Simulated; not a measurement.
# In2WS3: from a guess to a relaxed structure, part 4 of 4

Aim: relax a trial structure of In2WS3 and see where it ends.

DFT PBE, scalar-relativistic, plane waves, PAW.

## (5) Relaxation repeated from the relaxed cell

input.yaml reads:

```yaml
crystal:
  lattice:
    - [3.5535423554, -4.1850852253, 0.0]
    - [3.5535423554, 4.1850852253, 0.0]
    - [0.0, 0.0, 5.2370915301]
  atoms:
    - { symbol: In, position: [0.5, 0.0, 0.5] }
    - { symbol: In, position: [0.0, 0.5, 0.5] }
    - { symbol: W, position: [0.0, 0.0, 0.0], spin: 1.26 }
    - { symbol: S, position: [0.7351551401, 0.2648448599, 0.0] }
    - { symbol: S, position: [0.2648448599, 0.7351551401, 0.0] }
    - { symbol: S, position: [0.5, 0.5, 0.5] }
basis:
  ecutwfc: 420
kpoints:
  mp_grid: { grid: [8, 8, 8] }
hamiltonian:
  xc: pbe
scf:
  occupations: { method: gaussian, width: 0.1 }
output:
  forces: true
  stress: true
  eigenvalues: true
  populations: true
magnetization:
  spin_polarized: true
relax:
  adjacent_minimum: "off"
  f_tol: 0.01
  max_steps: 80
  cell: { stress_tol: 0.05 }
```

The run is started by

```console
dft run input.yaml --threads 1 --pin off --max-ram 2560MiB --backend cpu --events-out ev --progress --plain --runs-dir out
```

The program printed:

```text
Warning: RAYON_NUM_THREADS=1 ignored (pool sized by the plan → 1); use --threads N
Engine: dft, x86_64-unknown-linux-gnu
Pseudopotentials: kind: paw
Pseudopotential: In, paw, valence charge 13, recommended cutoff 420 eV (normal), In.paw
Pseudopotential: W, paw, valence charge 14, recommended cutoff 420 eV (normal), W.paw
Pseudopotential: S, paw, valence charge 6, recommended cutoff 420 eV (normal), S.paw
Functional definition: PBE
  parameter kappa = 0.804
  parameter beta = 0.06672455060314922
  exchange = pbe_x(kappa = kappa, mu = beta*pi^2/3)
  correlation = pbe_c(beta = beta)
Crystal: 6 atoms, lattice volume = 155.771 Å³
Basis set: ecut = 420 eV, 3043 PW (Γ), exchange–correlation on 80×80×72 points (8 copies of the dense FFT grid, shifted against one another)
Bands: 36, of which v1, the nominal top of the filled ones, is band 29 counted from 1 (28 counted from 0)
Symmetry: 8 space group operations
Space group: Cmmm (ITA 65), of the structure as read, at distance tolerance 5.4e-5 Å
Magnetic group: BNS 65.481 (UNI 579), of the structure as read, at distance tolerance 5.4e-5 Å
k-points: 105 of 512
Non-local potential: In, projectors of the file, l = 0: 2, l = 1: 2, l = 2: 2, l = 3: 2
Non-local potential: W, projectors of the file, l = 0: 3, l = 1: 2, l = 2: 2, l = 3: 1
Non-local potential: S, projectors of the file, l = 0: 2, l = 1: 2, l = 2: 2
PAW form: soft (Blöchl's): semilocal exchange-correlation on the pseudo side does not see the compensation charge
PAW one-centre angular grid: In, 590 points (default); XC on 64 Gauss nodes
PAW one-centre angular grid: W, 590 points (default); XC on 64 Gauss nodes
PAW one-centre angular grid: S, 110 points (default); XC on 64 Gauss nodes
Initial density: superposition of atomic densities (chi_scale 0.1, normalization cell, long waves kept (reshape's long-wave potential 0.00 eV rms))
Starting moments: Σ|m| = 1.26 μB on 1 of 6 sites
Initial wavefunctions: pseudopotential atomic-orbital guess
Functional: x = pbe(κ = 0.804, μ = 0.2195149727645171), c = pbe(β = 0.06672455060314922)
SCF iter   1: F=—  HF=-24284.708204 eV  |F-HF|=—  |Δ(HF+E_count)|=         —  Δρ=2.65e-2 (↑2.52e-2 ↓2.65e-2)  dr2=9.48e0  dr2_m=5.64e-2  M=1.296 μB ∫|m|=1.489 μB  β_m=0.30  ethr=3.10e-3  ⟨swp⟩=6.6  Hψ=30624  notcnv=0
Mixer restart at iter 1: flushing history
preconditioner: auto → Kerker (q_TF=auto, 2.314 Å⁻¹)  [metal: Δε(μ)=0.002 eV  Ē_g=10.766 eV  σ=0.100 eV  W_gap=0.01  n_scr=26 (ndim 8)  ℏωp=21.0 eV  f_vac=0.000  D(μ)=6.08/eV (n_scr^D=44)]
spin=Collinear: Kerker preconditioning applied to the charge; magnetization (m = ρ↑ − ρ↓) channel mixes plain (no charge-response kernel on spin).
SCF iter   2: F=—  HF=-24283.932656 eV  |F-HF|=—  |Δ(HF+E_count)|=   7.76e-1  Δρ=1.84e-2 (↑1.53e-2 ↓1.84e-2)  dr2=3.45e0  dr2_m=5.20e-2  M=1.420 μB ∫|m|=1.580 μB  β_m=0.53  ethr=3.10e-3  ⟨swp⟩=3.1  Hψ=13141  notcnv=0  defer=299
SCF iter   3: F=—  HF=-24283.258021 eV  |F-HF|=—  |Δ(HF+E_count)|=   6.75e-1  Δρ=8.35e-3 (↑8.35e-3 ↓5.71e-3)  dr2=1.70e-1  dr2_m=3.74e-2  M=1.741 μB ∫|m|=1.866 μB  β_m=0.76  ethr=3.10e-3  ⟨swp⟩=3.0  Hψ=15449  notcnv=0  defer=340
SCF iter   4: F=—  HF=-24283.607786 eV  |F-HF|=—  |Δ(HF+E_count)|=         —  Δρ=5.20e-3 (↑5.20e-3 ↓3.57e-3)  dr2=3.32e-2  dr2_m=2.40e-2  M=2.060 μB ∫|m|=2.351 μB  β_m=0.76  ethr=2.94e-4  ⟨swp⟩=2.6  Hψ=16834  notcnv=0  defer=360
Mixer restart at iter 4: flushing history
SCF iter   5: F=—  HF=-24283.622737 eV  |F-HF|=—  |Δ(HF+E_count)|=   1.50e-2  Δρ=2.37e-3 (↑2.37e-3 ↓2.23e-3)  dr2=6.65e-3  dr2_m=6.55e-3  M=2.137 μB ∫|m|=2.495 μB  β_m=0.88  ethr=5.72e-5  ⟨swp⟩=2.0  Hψ=9559  notcnv=0  defer=361
SCF iter   6: F=—  HF=-24283.635110 eV  |F-HF|=—  |Δ(HF+E_count)|=         —  Δρ=9.05e-4 (↑6.10e-4 ↓9.05e-4)  dr2=2.73e-3  dr2_m=6.53e-4  M=2.204 μB ∫|m|=2.646 μB  β_m=0.88  ethr=1.15e-5  ⟨swp⟩=2.0  Hψ=14257  notcnv=0  defer=363
Mixer restart at iter 6: flushing history
SCF iter   7: F=—  HF=-24283.635951 eV  |F-HF|=—  |Δ(HF+E_count)|=   8.41e-4  Δρ=4.30e-4 (↑4.30e-4 ↓4.28e-4)  dr2=8.04e-4  dr2_m=1.95e-4  M=2.217 μB ∫|m|=2.680 μB  β_m=0.94  ethr=4.71e-6  ⟨swp⟩=2.0  Hψ=9490  notcnv=0  defer=364
SCF iter   8: F=—  HF=-24283.636591 eV  |F-HF|=—  |Δ(HF+E_count)|=   6.40e-4  Δρ=1.29e-4 (↑1.29e-4 ↓9.97e-5)  dr2=9.25e-5  dr2_m=3.85e-6  M=2.229 μB ∫|m|=2.710 μB  β_m=0.97  ethr=1.39e-6  ⟨swp⟩=2.0  Hψ=13469  notcnv=0  defer=365
SCF iter   9: F=—  HF=-24283.636609 eV  |F-HF|=—  |Δ(HF+E_count)|=   1.79e-5  Δρ=5.20e-5 (↑4.65e-5 ↓5.20e-5)  dr2=3.46e-5  dr2_m=3.26e-7  M=2.231 μB ∫|m|=2.715 μB  β_m=0.93  ethr=1.60e-7  ⟨swp⟩=2.0  Hψ=12943  notcnv=0  defer=366
SCF iter  10: F=—  HF=-24283.636619 eV  |F-HF|=—  |Δ(HF+E_count)|=   1.01e-5  Δρ=2.83e-5 (↑2.83e-5 ↓1.79e-5)  dr2=9.35e-6  dr2_m=1.24e-7  M=2.232 μB ∫|m|=2.717 μB  β_m=0.96  ethr=5.96e-8  ⟨swp⟩=2.1  Hψ=12233  notcnv=0  defer=366
SCF iter  11: F=—  HF=-24283.636620 eV  |F-HF|=—  |Δ(HF+E_count)|=   1.31e-6  Δρ=1.60e-5 (↑9.73e-6 ↓1.60e-5)  dr2=5.42e-7  dr2_m=1.76e-7  M=2.232 μB ∫|m|=2.718 μB  β_m=0.98  ethr=1.61e-8  ⟨swp⟩=2.0  Hψ=10261  notcnv=0  defer=366
SCF iter  12: F=—  HF=-24283.636621 eV  |F-HF|=—  |Δ(HF+E_count)|=   5.97e-7  Δρ=3.33e-6 (↑1.89e-6 ↓3.33e-6)  dr2=4.71e-8  dr2_m=3.89e-9  M=2.231 μB ∫|m|=2.717 μB  β_m=0.99  ethr=9.34e-10  ⟨swp⟩=2.0  Hψ=13161  notcnv=0  defer=366
SCF iter  13: F=—  HF=-24283.636621 eV  |F-HF|=—  |Δ(HF+E_count)|=   7.90e-8  Δρ=1.30e-6 (↑8.25e-7 ↓1.30e-6)  dr2=1.87e-8  dr2_m=2.39e-10  M=2.231 μB ∫|m|=2.717 μB  β_m=1.00  ethr=8.13e-11  ⟨swp⟩=2.0  Hψ=13157  notcnv=0  defer=366
SCF iter  14: F=-24283.636621 eV  HF=-24283.636621 eV  |F-HF|=5.32e-9  |Δ(HF+E_count)|=   6.10e-9  Δρ=7.28e-7 (↑7.28e-7 ↓5.04e-7)  dr2=7.27e-9  dr2_m=3.55e-11  M=2.231 μB ∫|m|=2.717 μB  ethr=3.22e-11  ⟨swp⟩=8.5  Hψ=27578  notcnv=0
SCF 1 converged in 14 iterations: F = -24283.636621 eV  dr2 = 7.27e-9
relax step   1: F+E_penalty+E_count = -24283.63662070 eV  Δ(F+E_penalty+E_count) = +0.000e0 eV  max|allowed force component| = 3.542e-3 eV/Å  Δτ_max = 0.0000 Å  P = +0.020 GPa  Ω = 155.771 Å³  (14 SCF iters, dr2 threshold 1.00e-7 eV, accepted)
Initial density: handed on by an earlier stage of this run
Starting moments: Σ|m| = 1.26 μB on 1 of 6 sites; this step starts from the density that it was given
Initial wavefunctions: pseudopotential atomic-orbital guess (no wavefunctions were taken with the density)
iter 1 solved again at ethr=1.68e-7 eV; its pass at ethr=3.10e-3 eV (dr2=9.74e-5 eV) is discarded
SCF iter   1: F=—  HF=-24283.636621 eV  |F-HF|=—  |Δ(HF+E_count)|=         —  Δρ=4.29e-7 (↑4.29e-7 ↓3.91e-7)  dr2=1.12e-9  dr2_m=3.33e-11  M=2.231 μB ∫|m|=2.717 μB  β_m=0.65  ethr=1.68e-7  ⟨swp⟩=3.1  Hψ=51186  notcnv=0
eigensolver tolerance schedule: the retry pair's looser diagonalisation over-reported the residual by 86863.53 of it (diagonalisation noise at an unbounded share of the residual, at the tolerance the schedule requests for it); recorded, not acted on — ethr = c·dr2/N_el stays at c = 1.0e-1
preconditioner: auto → Kerker (q_TF=auto, 2.175 Å⁻¹)  [metal: Δε(μ)=0.006 eV  Ē_g=10.605 eV  σ=0.100 eV  W_gap=0.03  n_scr=26 (ndim 8)  ℏωp=21.0 eV  f_vac=0.000  D(μ)=1.61/eV (n_scr^D=6)]
spin=Collinear: Kerker preconditioning applied to the charge; magnetization (m = ρ↑ − ρ↓) channel mixes plain (no charge-response kernel on spin).
SCF iter   2: F=—  HF=-24283.636621 eV  |F-HF|=—  |Δ(HF+E_count)|=   2.70e-7  Δρ=2.97e-7 (↑2.97e-7 ↓2.80e-7)  dr2=1.59e-9  dr2_m=3.50e-12  M=2.231 μB ∫|m|=2.717 μB  β_m=0.30  ethr=1.93e-12  ⟨swp⟩=4.0  Hψ=21847  notcnv=0
SCF iter   3: F=—  HF=-24283.636621 eV  |F-HF|=—  |Δ(HF+E_count)|=  1.56e-10  Δρ=2.48e-7 (↑2.48e-7 ↓2.30e-7)  dr2=1.16e-9  dr2_m=2.46e-12  M=2.231 μB ∫|m|=2.717 μB  β_m=0.65  ethr=1.93e-12  ⟨swp⟩=1.0  Hψ=7560  notcnv=0
SCF iter   4: F=—  HF=-24283.636621 eV  |F-HF|=—  |Δ(HF+E_count)|=  1.06e-10  Δρ=1.40e-7 (↑1.40e-7 ↓1.32e-7)  dr2=1.50e-10  dr2_m=1.54e-12  M=2.231 μB ∫|m|=2.717 μB  β_m=0.82  ethr=1.93e-12  ⟨swp⟩=2.6  Hψ=10844  notcnv=0
SCF iter   5: F=—  HF=-24283.636621 eV  |F-HF|=—  |Δ(HF+E_count)|=  2.51e-10  Δρ=7.52e-8 (↑7.52e-8 ↓6.24e-8)  dr2=6.92e-11  dr2_m=2.29e-13  M=2.231 μB ∫|m|=2.717 μB  β_m=0.91  ethr=1.00e-12  ⟨swp⟩=1.9  Hψ=8551  notcnv=0
SCF iter   6: F=—  HF=-24283.636621 eV  |F-HF|=—  |Δ(HF+E_count)|=  5.46e-11  Δρ=3.63e-8 (↑3.63e-8 ↓3.12e-8)  dr2=2.00e-11  dr2_m=5.25e-14  M=2.231 μB ∫|m|=2.717 μB  β_m=0.96  ethr=1.00e-12  ⟨swp⟩=1.8  Hψ=8343  notcnv=0
SCF iter   7: F=-24283.636621 eV  HF=-24283.636621 eV  |F-HF|=7.28e-12  |Δ(HF+E_count)|=  7.28e-12  Δρ=4.20e-8 (↑4.20e-8 ↓3.07e-8)  dr2=2.01e-11  dr2_m=1.08e-13  M=2.231 μB ∫|m|=2.717 μB  ethr=1.00e-12  ⟨swp⟩=3.0  Hψ=24307  notcnv=0
SCF 2 converged in 7 iterations: F = -24283.636621 eV  dr2 = 2.01e-11
relax step   2: F+E_penalty+E_count = -24283.63662070 eV  Δ(F+E_penalty+E_count) = -5.079e-9 eV  max|allowed force component| = 3.497e-3 eV/Å  Δτ_max = 0.0000 Å  P = +0.020 GPa  Ω = 155.771 Å³  stress off target by 4.77e-2 GPa  SCF on the basis re-selected at this cell (its energy is not comparable with the rows above)  (7 SCF iters)
basis re-selected at this cell: Δ(F+E_penalty+E_count) = -5.079e-9 eV, ΔP = +0.000 GPa vs the last step (what re-selecting the basis moved, of the pressure what is left beyond the Pulay correction that the steps carried, after the strain that the cell walked since its last selection, with what the two solves' SCF thresholds leave and, on support functions, any second-order correction that the steps lacked; it is no measure of the basis error at this ecutwfc). This SCF's stress stands 4.77e-2 GPa from its target on what of the cell is left free (relax.cell.stress_tol is 5.00e-2 GPa) and its largest allowed force component is 3.50e-3 eV/Å (relax.f_tol is 1.00e-2 eV/Å): within both
SCF converged after 7 iterations
Magnetization: 2.2313 μB (30.1157 up, 27.8843 down)
Absolute magnetization: 2.7166 μB (∫|ρ↑−ρ↓|, with the PAW one-centre terms)
Spin contamination: 0.1369 ħ² per cell (⟨S²⟩ above its minimum at these occupations)
Per-site moments (μB) at R_I (Å): [(0.00743862237120547, 1.1323594897372622), (0.007438622371206064, 1.1323594897372622), (1.1413307231072525, 0.914428605885414), (-0.06403101635339466, 0.914428605885414), (-0.06403101635339457, 0.914428605885414), (-0.00922911235372555, 1.1323594897372622)]
Free energy (F): -24283.636621 eV
Harris-Foulkes:  -24283.636621 eV  (|F-HF|=7.28e-12)
Internal energy: -24283.628586 eV  (E = F + TS)
E sigma→0 (E₀):  -24283.632603 eV
Entropy (-TS):   -0.008035 eV (-1.339 meV/atom)
Fermi energy:    7.212642 eV
--- Per-component energies (eV) ---
  E_band       = -391.933437
  E_kinetic    = 1242.944699
  E_local      = -4202.761413  (includes V_loc(G=0)·N_el)
  E_nonlocal   = 823.854429
  E_hartree    = 1587.631753
  E_xc         = -983.030060
  E_vxc        = -691.266663  (∫ρ·V_xc dr)
  E_paw        = -18669.372939  (= ΣΔE_a)
  E_vpaw       = -739.967862  (= ΣTr[D̂ρ^β])
  E_aug_tail   = -0.000002  (compensation charges beyond the density's cutoff)
  E_ewald      = -4082.895052
  E_smearing   = -0.008035  (= −TS)
  E_closure    = 0.000000  (closes the sum)
  Σ components = -24283.636621   (vs F -24283.636621, Δ=0.00e0)
--- Forces (eV/Å), atoms counted from 1 ---
  atom   1  In    -0.00000000     0.00000000     0.00000000
  atom   2  In     0.00000000     0.00000000     0.00000000
  atom   3  W     -0.00000000     0.00000000     0.00000000
  atom   4  S      0.00000000    -0.00349699     0.00000000
  atom   5  S      0.00000000     0.00349699     0.00000000
  atom   6  S      0.00000000     0.00000000     0.00000000
  max |Σ_I F_I| component: 8.67e-19 eV/Å
--- Stress (GPa, compression-positive) ---
        0.047711       0.000000       0.000000
        0.000000       0.011442       0.000000
        0.000000       0.000000       0.001575
  P = ⅓ Tr σ = 0.0202 GPa (0.202 kbar)
--- Band table (eV; the first three rows and the last of 210) ---
  k-point 0 ↑: bands = ["-67.3564", "-31.8323", "-31.7349", "-31.6996", "-7.5125", "-7.2552", "-7.2219", "-7.2096", "-7.1491", "-7.1381", "-7.1136", "-7.1110", "-7.0958", "-7.0441", "-6.1647", "-4.6770", "-4.4368", "1.9982", "2.7801", "2.9033", "2.9339", "3.1974", "3.5758", "3.7506", "5.3410", "5.8135", "6.1378", "6.2926", "6.4235", "6.4913", "7.0215", "8.1436", "8.6716", "9.1570", "9.5937", "9.7531"]
  k-point 1 ↑: bands = ["-67.3564", "-31.8323", "-31.7349", "-31.6996", "-7.5118", "-7.2549", "-7.2165", "-7.2145", "-7.1492", "-7.1371", "-7.1146", "-7.1106", "-7.0961", "-7.0441", "-6.1384", "-4.6531", "-4.4872", "2.0565", "2.4024", "2.7372", "2.9298", "3.5763", "3.5795", "3.9316", "5.3772", "5.5562", "6.1324", "6.2773", "6.4440", "6.4451", "7.1631", "8.2063", "8.5182", "9.2642", "9.5835", "10.3089"]
  k-point 2 ↑: bands = ["-67.3564", "-31.8323", "-31.7349", "-31.6997", "-7.5103", "-7.2545", "-7.2332", "-7.1970", "-7.1496", "-7.1345", "-7.1165", "-7.1098", "-7.0970", "-7.0439", "-6.0659", "-4.6173", "-4.5949", "2.0839", "2.2205", "2.5205", "2.5887", "3.5881", "4.1682", "4.3262", "4.9930", "5.3956", "6.1461", "6.2402", "6.4274", "6.4669", "7.3386", "8.3800", "8.3985", "9.5586", "9.5715", "10.5244"]
  k-point 104 ↓: bands = ["-66.5582", "-31.1119", "-30.4731", "-30.4135", "-7.2918", "-7.2555", "-7.2111", "-7.1627", "-7.1414", "-7.1400", "-7.1343", "-7.1233", "-7.0847", "-7.0585", "-5.4011", "-5.1843", "-5.1248", "0.2955", "2.0283", "2.1831", "3.0819", "3.6927", "5.0525", "5.1637", "5.6925", "6.1467", "7.3958", "7.5951", "7.6114", "8.4138", "8.6836", "8.8833", "9.1839", "9.2325", "9.8303", "11.0303"]
--- Relaxed structure (1 steps of the walk, 1 accepted, 1 SCFs on fresh bases) ---
  F+E_penalty+E_count = -24283.63662070 eV   max|allowed force component| = 3.497e-3 eV/Å   (the final SCF, on the basis selected at the relaxed cell)
  cell:  # Å, volume = 155.7708 Å³
    - [3.5535423554, -4.1850852253, 0.0]
    - [3.5535423554, 4.1850852253, 0.0]
    - [0.0, 0.0, 5.2370915301]
  atoms:
    - { symbol: In, position: [0.5, 5.551115123125783e-17, 0.49999999999999994] }
    - { symbol: In, position: [5.551115123125783e-17, 0.5, 0.49999999999999994] }
    - { symbol: W, position: [0.0, 0.0, 0.0] }
    - { symbol: S, position: [0.7351551401000002, 0.26484485990000006, 0.0] }
    - { symbol: S, position: [0.26484485990000006, 0.7351551401000002, 0.0] }
    - { symbol: S, position: [0.5000000000000001, 0.5000000000000001, 0.49999999999999994] }
--- Löwdin populations: 6 sites ---
  site symbol       q [e]    m [muB]
     0     In     12.8609     0.0116
     1     In     12.8609     0.0116
     2      W     13.3955     2.4289
     3      S      6.1980    -0.1149
     4      S      6.1980    -0.1149
     5      S      6.2391    -0.0126
  spilling = 0.004269 (of n_electrons = 58.000000)
```

Wall time 3.3 min (1 thread of Intel Xeon Platinum 8259CL at 2.50GHz (Skylake/Cascade Lake), shared host); peak memory 1.1 GiB.

The steps of the relaxation:

| step | energy from step 1 (eV/cell) | largest force component (eV/Å) | pressure (GPa) | volume (Å³) |
| --- | --- | --- | --- | --- |
| 1 | 0.0000 | 0.0035 | 0.02 | 155.77 |
| 2 | 0.0000 | 0.0035 | 0.02 | 155.77 |

Step 1 is the start. Step 2 repeats the geometry before it on a plane-wave basis chosen anew for that cell, so its energy need not be comparable with the rows above.

Lengths and angles in the start's conventional setting:

|  | before | after | change |
| --- | --- | --- | --- |
| a (Å) | 7.107 | 7.107 | 0.0 % |
| b (Å) | 8.370 | 8.370 | 0.0 % |
| c (Å) | 5.237 | 5.237 | 0.0 % |
| volume (Å³/atom) | 25.96 | 25.96 | 0.0 % |
| shortest distance (Å) | 2.217 | 2.217 | 0.0 % |
| space group (0.01 Å) | Cmmm | Cmmm | same |

The run keeps the 8 symmetry operations of the start, so it could not have lowered the symmetry.

Site by site:

```csv
atom,moment in the atom's sphere (μB),Löwdin electrons
In1,0.01,12.86
In2,0.01,12.86
W3,1.14,13.40
S4,-0.06,6.20
S5,-0.06,6.20
S6,-0.01,6.24
```

The Löwdin counts miss 0.25 of the 58 electrons, which the atomic orbitals do not span, so they are no charges.

## (6) Variant: xc pbesol, scf.algorithm density_mixing, ecutwfc left out

input.yaml, as its differences from that of step 5:

```diff
@@ -12,4 +12,2 @@
     - { symbol: S, position: [0.5, 0.5, 0.5] }
-basis:
-  ecutwfc: 420
 kpoints:
@@ -17,16 +15,11 @@
 hamiltonian:
-  xc: pbe
+  xc: pbesol
 scf:
   occupations: { method: gaussian, width: 0.1 }
+  algorithm: density_mixing
 output:
   forces: true
+  eigenvalues: true
   stress: true
-  eigenvalues: true
-  populations: true
 magnetization:
   spin_polarized: true
-relax:
-  adjacent_minimum: "off"
-  f_tol: 0.01
-  max_steps: 80
-  cell: { stress_tol: 0.05 }
```

The run is started by

```console
dft run input.yaml --threads 1 --pin off --max-ram 2560MiB --backend cpu --events-out ev --progress --plain --runs-dir out
```

The program printed (excerpt; [...] marks lines left out):

```text
Warning: RAYON_NUM_THREADS=1 ignored (pool sized by the plan → 1); use --threads N
[...]
[... 4 set-up lines as earlier in the session ...]
Functional definition: PBEsol
[...]
Crystal: 6 atoms, lattice volume = 155.771 Å³
[...]
  atom   3  W     -0.00000000     0.00000000     0.00000000
  atom   4  S      0.00000000    -0.19281987     0.00000000
  atom   5  S      0.00000000     0.19281987     0.00000000
  atom   6  S      0.00000000     0.00000000     0.00000000
[...]
--- Stress (GPa, compression-positive) ---
       -2.496187       0.000000       0.000000
        0.000000      -3.493153       0.000000
        0.000000       0.000000      -2.659347
  P = ⅓ Tr σ = -2.8829 GPa (-28.829 kbar)
--- Band table (eV; the first three rows and the last of 210) ---
[...]
```

Run time: 1.8 min. Hardware: 1 thread of Intel Xeon Platinum 8259CL at 2.50GHz (Skylake/Cascade Lake), shared host; peak memory 1 GiB.

```csv
run,ending,energy change,pressure (GPa),gap (eV),abs. moment (μB),force (eV/Å),cycles,time
step 5,converged,-,0.0,0.00,2.72,0.00,-,3.3 min
variant,converged,not comparable,-2.9,0.00,2.66,0.19,12,1.8 min
```

Total energies don't compare across a change of functional; the pressure goes from 0.0 to -2.9 GPa, the absolute moment goes from 2.72 to 2.66 μB and the largest force goes from 0.00 to 0.19 eV/Å. At this fixed cell a lower pressure means that this functional prefers a smaller volume than the reference.

## (7) Summary of results

What follows sums up all 4 parts. Changes of volume or cell count from the first structure of part 1.

| quantity | value |
| --- | --- |
| symmetry at the end (tolerance 0.05 Å) | space group Cmmm (No. 65) |
| conventional cell | a = 7.107 Å, b = 8.370 Å, c = 5.237 Å, α = 90.00°, β = 90.00°, γ = 90.00° |
| volume | 25.96 Å³/atom |
| energy over the elements | +0.51 eV/atom |
| gap on the mesh | none (metal) |
| total moment | 2.23 μB/cell |

In words: The space group Cmmm (No. 65) is kept, and the volume per atom grows by 14.4 % from the first guess. The formation energy is positive, so the separate elements lie lower. No finished test with a distortion of lower symmetry is shown, so the end may be a saddle point. Spin-orbit coupling is left out for W. Other magnetic orders were not searched.
